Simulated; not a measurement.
# interstitial Si in SiC: molecular dynamics, part 3 of 3

The plan is to see whether the interstitial stays in its void or moves on. The start is relaxed first. Runs: 60 steps of 1 fs at constant energy, with velocities drawn for 1800 K; 170 steps of 1 fs at constant energy, with velocities drawn for 1260 K. The host cell (F-43m) has 16 atoms; the extra atom is the last.

DFT r2SCAN+D3(BJ), plane waves, PAW, scalar-relativistic, no spin polarisation. Earlier steps stand in the parts before.

## (11) Snapshots as a file

Positions (Å) and forces (eV/Å):

```xyz
17
Lattice="0.000 4.354 4.354 4.354 0.000 4.354 4.354 4.354 0.000" Properties=species:S:1:pos:R:3:forces:R:3 pbc="T T T" time_fs=28.0 T=960 dE=0.6198
Si    1.162    0.838    1.239   -0.903    0.976    0.062
C     0.086   -0.191    0.074   -0.004   -0.860    0.175
Si    3.175    3.292    1.229    0.890   -1.627   -1.842
C     2.134    2.279   -0.190   -0.898   -0.751    2.341
Si    2.867    1.353    2.784    1.622    1.062    0.748
C     2.340   -0.178    2.070   -1.552   -0.120    2.356
Si    5.412    3.575    3.411    1.204   -1.480   -2.791
C     4.470    2.134    2.088    0.654    0.848    1.964
Si    1.233    2.983    3.194    0.336    1.129    1.649
C     0.129    2.030    2.175   -1.253    1.343   -1.927
Si    3.295    5.629    3.222   -0.286   -2.170    1.126
C     2.153    4.365    2.328    0.246    1.191    0.299
Si    3.455    3.208    5.412   -0.515   -0.974   -0.155
C     2.374    2.152    4.355   -0.926   -1.409    1.031
Si    5.648    5.390    5.481   -1.163    1.595   -3.723
C     4.251    4.545    4.404    2.066   -0.674    0.431
Si    5.115    5.405    7.799    0.481    1.925   -1.744
17
Lattice="0.000 4.354 4.354 4.354 0.000 4.354 4.354 4.354 0.000" Properties=species:S:1:pos:R:3:forces:R:3 pbc="T T T" time_fs=57.0 T=1086 dE=0.3594
Si    0.894    0.709    1.247   -0.370    1.857    0.576
C     0.018   -0.173   -0.104   -0.333    0.752    0.615
Si    3.107    3.135    1.196   -1.107    1.428   -0.321
C     2.018    1.990    0.190    1.024    1.754   -1.745
Si    3.009    1.290    3.026    1.152    0.249   -1.610
C     2.227   -0.096    2.098    0.600   -0.154    1.821
Si    5.494    3.345    3.320    1.093    1.744   -0.602
C     4.459    2.388    2.064    1.668   -3.496    1.241
Si    1.269    3.123    3.250   -0.145   -0.838   -1.072
C     0.059    2.109    2.205    0.380    1.084   -0.684
Si    3.353    5.626    3.368    0.560   -1.685    0.522
C     2.173    4.563    2.350   -0.359   -0.905   -1.861
Si    3.433    3.301    5.435    0.182   -0.770    0.945
C     2.387    2.190    4.443   -0.159    1.038   -1.228
Si    5.548    5.523    5.149   -0.585   -0.316    4.171
C     4.439    4.408    4.316   -1.234   -0.196    0.429
Si    5.323    5.518    7.668   -2.368   -1.551   -1.192
17
Lattice="0.000 4.354 4.354 4.354 0.000 4.354 4.354 4.354 0.000" Properties=species:S:1:pos:R:3:forces:R:3 pbc="T T T" time_fs=85.0 T=846 dE=0.8570
Si    0.707    0.889    1.451    0.868   -1.014   -1.690
C    -0.174    0.133   -0.020    0.146   -0.516    0.247
Si    3.083    3.128    1.166    0.605   -0.060   -0.804
C     2.170    2.148   -0.221    0.801   -2.011    1.757
Si    3.183    1.408    3.063   -4.258   -1.221    2.514
C     2.210    0.073    2.259    1.462    1.973   -3.450
Si    5.636    3.388    3.200   -3.498   -1.372    2.121
C     4.496    2.181    2.215    1.934    1.277   -1.736
Si    1.288    3.125    3.048    0.865   -2.311   -0.361
C    -0.060    2.291    2.229    0.917   -1.761    1.660
Si    3.508    5.349    3.423   -0.659    1.277   -2.306
C     2.179    4.512    1.983    0.416    0.502    2.150
Si    3.282    3.274    5.569   -1.091    1.364   -2.031
C     2.165    2.288    4.395    1.912    1.116   -0.336
Si    5.435    5.572    5.244   -0.081   -0.468    0.588
C     4.518    4.216    4.480   -1.595    0.763   -0.955
Si    5.426    5.238    7.600    1.268    2.464    2.634
17
Lattice="0.000 4.354 4.354 4.354 0.000 4.354 4.354 4.354 0.000" Properties=species:S:1:pos:R:3:forces:R:3 pbc="T T T" time_fs=113.0 T=1236 dE=0.0459
Si    0.698    0.924    1.323   -0.551    0.277    3.426
C    -0.235    0.149   -0.044   -0.427   -0.669    0.353
Si    3.245    3.175    1.085    0.875    0.604    0.660
C     2.308    2.157   -0.054   -1.707    0.379   -1.567
Si    3.013    1.329    3.256    2.841   -0.872   -1.201
C     2.173    0.188    2.110   -0.985   -1.682    1.769
Si    5.446    3.442    3.245    0.989   -0.636   -0.776
C     4.503    2.185    2.185   -1.291    0.530    2.256
Si    1.464    2.877    2.783   -0.577    1.395    0.330
C    -0.114    2.354    2.201    0.312   -0.935   -0.557
Si    3.547    5.256    3.094   -0.037    2.225    0.384
C     2.204    4.456    2.189   -1.632    0.748   -0.671
Si    3.198    3.397    5.502    0.191    0.211   -0.472
C     2.078    2.396    4.427    0.288   -1.180    0.417
Si    5.461    5.544    5.424   -0.097   -0.958   -1.382
C     4.334    4.349    4.398    1.931    0.402    1.337
Si    5.584    5.257    8.014   -0.127    0.161   -4.306
17
Lattice="0.000 4.354 4.354 4.354 0.000 4.354 4.354 4.354 0.000" Properties=species:S:1:pos:R:3:forces:R:3 pbc="T T T" time_fs=142.0 T=1174 dE=0.1720
Si    0.753    0.789    1.458   -1.084    1.331   -0.669
C    -0.033    0.033    0.013   -1.484   -0.623   -0.575
Si    3.399    3.248    1.099   -1.714   -0.616    0.214
C     2.122    2.339   -0.038    1.087   -1.310   -0.018
Si    3.113    1.030    3.333    1.067    0.406   -0.132
C     2.174    0.028    2.153   -0.997   -0.347    2.485
Si    5.288    3.358    3.397    1.976    2.435   -1.293
C     4.380    2.174    2.380    0.165   -1.370   -1.132
Si    1.575    2.796    2.706   -0.417    1.999    0.341
C    -0.049    2.380    2.041    0.352   -0.200   -0.081
Si    3.460    5.491    3.029    0.498    1.426    1.584
C     2.118    4.580    2.267   -0.404   -1.750   -2.399
Si    3.153    3.523    5.332    1.967   -2.412    0.466
C     2.243    2.251    4.362   -1.986   -0.230    0.337
Si    5.395    5.580    5.426    0.744    1.038   -0.684
C     4.299    4.586    4.367    0.181   -0.852    0.567
Si    5.520    5.330    7.889    0.051    1.071    0.996
17
Lattice="0.000 4.354 4.354 4.354 0.000 4.354 4.354 4.354 0.000" Properties=species:S:1:pos:R:3:forces:R:3 pbc="T T T" time_fs=170.0 T=1074 dE=0.3793
Si    0.738    0.757    1.414    1.412   -2.784   -1.614
C    -0.029   -0.177   -0.037    1.202    0.614    1.085
Si    3.185    3.160    1.204    0.810    0.144    0.414
C     2.105    2.206   -0.017   -0.046    0.327    0.067
Si    3.182    0.846    3.438   -2.166    2.135   -1.431
C     2.181   -0.178    2.273    2.135    3.099   -3.385
Si    5.457    3.502    3.377   -2.834   -2.676    1.372
C     4.474    2.129    2.365   -1.501    0.596   -1.415
Si    1.526    3.050    2.780   -0.503    0.373   -0.652
C     0.070    2.233    2.018   -0.849    1.730    1.166
Si    3.384    5.833    3.287    0.945   -2.592    0.203
C     2.174    4.656    1.985    0.546    0.334    1.705
Si    3.269    3.252    5.391   -0.367    1.627   -0.602
C     2.168    2.270    4.244    1.653   -0.769    0.763
Si    5.376    5.646    5.215    0.055    0.234    2.251
C     4.292    4.520    4.376   -1.223   -0.628   -0.747
Si    5.460    5.402    7.707    0.733   -1.767    0.819
```

Reading of run 2. The temperature starts at 1260 K and averages 1107 K in the second half, where it ranges from 841 to 1304 K. The total energy strays from its start by at most 0.40 meV/atom, 0.3 % of the mean kinetic energy, so a step of 1 fs is short enough over this time. The atom that moves most swings out by 0.97 Å (the median distance to the nearest neighbour, bonds to H left out, is 1.79 Å), and none ends a neighbour distance from its start. The interstitial Si17 strays up to 0.68 Å from where this run began and ends 0.45 Å from it (the host's drift taken out), so it has kept its site.

## (12) Summary of results

The summary covers parts 1 to 3.

| quantity | value |
| --- | --- |
| relaxation of the start | 4 moves, 1.391 eV lower |
| run 1: length | 60 steps of 1 fs |
| run 1: temperature, first and last step | 1800 and 963 K |
| run 1: temperature, second half | mean 1106 K, from 864 to 1230 K |
| run 1: potential energy, second half | +85 meV/atom from this run's first step |
| run 1: largest change of the total energy | 0.58 meV/atom |
| run 1: mean square displacement, second half | Si 0.065, C 0.031 Å² |
| run 2: length | 170 steps of 1 fs |
| run 2: temperature, first and last step | 1260 and 1074 K |
| run 2: temperature, second half | mean 1107 K, from 841 to 1304 K |
| run 2: potential energy, second half | +18 meV/atom from this run's first step |
| run 2: largest change of the total energy | 0.40 meV/atom |
| run 2: mean square displacement, second half | Si 0.210, C 0.103 Å² |

Mean temperatures of the second halves: 1106 K, 1107 K. In the last run: the interstitial Si17 strays up to 0.68 Å from where this run began and ends 0.45 Å from it (the host's drift taken out), so it has kept its site. 170 fs on 17 atoms is far too short and small for converged averages. Accuracy level and mesh were kept low to afford the steps.

Wall times with 17 atoms in the input: r2SCAN-D3(BJ) relaxation, 62 s; r2SCAN-D3(BJ) dynamics run (2 runs), 9.4 to 14 min each. They ran on one thread of Arm Neoverse V2. Launch command: `dft run input.yaml --threads 1 --pin off --max-ram 3072MiB --backend cpu --events-out ev --progress --plain --runs-dir out`. This isn't a like-for-like benchmark. The machines were shared, so the times are rough. The program was a development build.
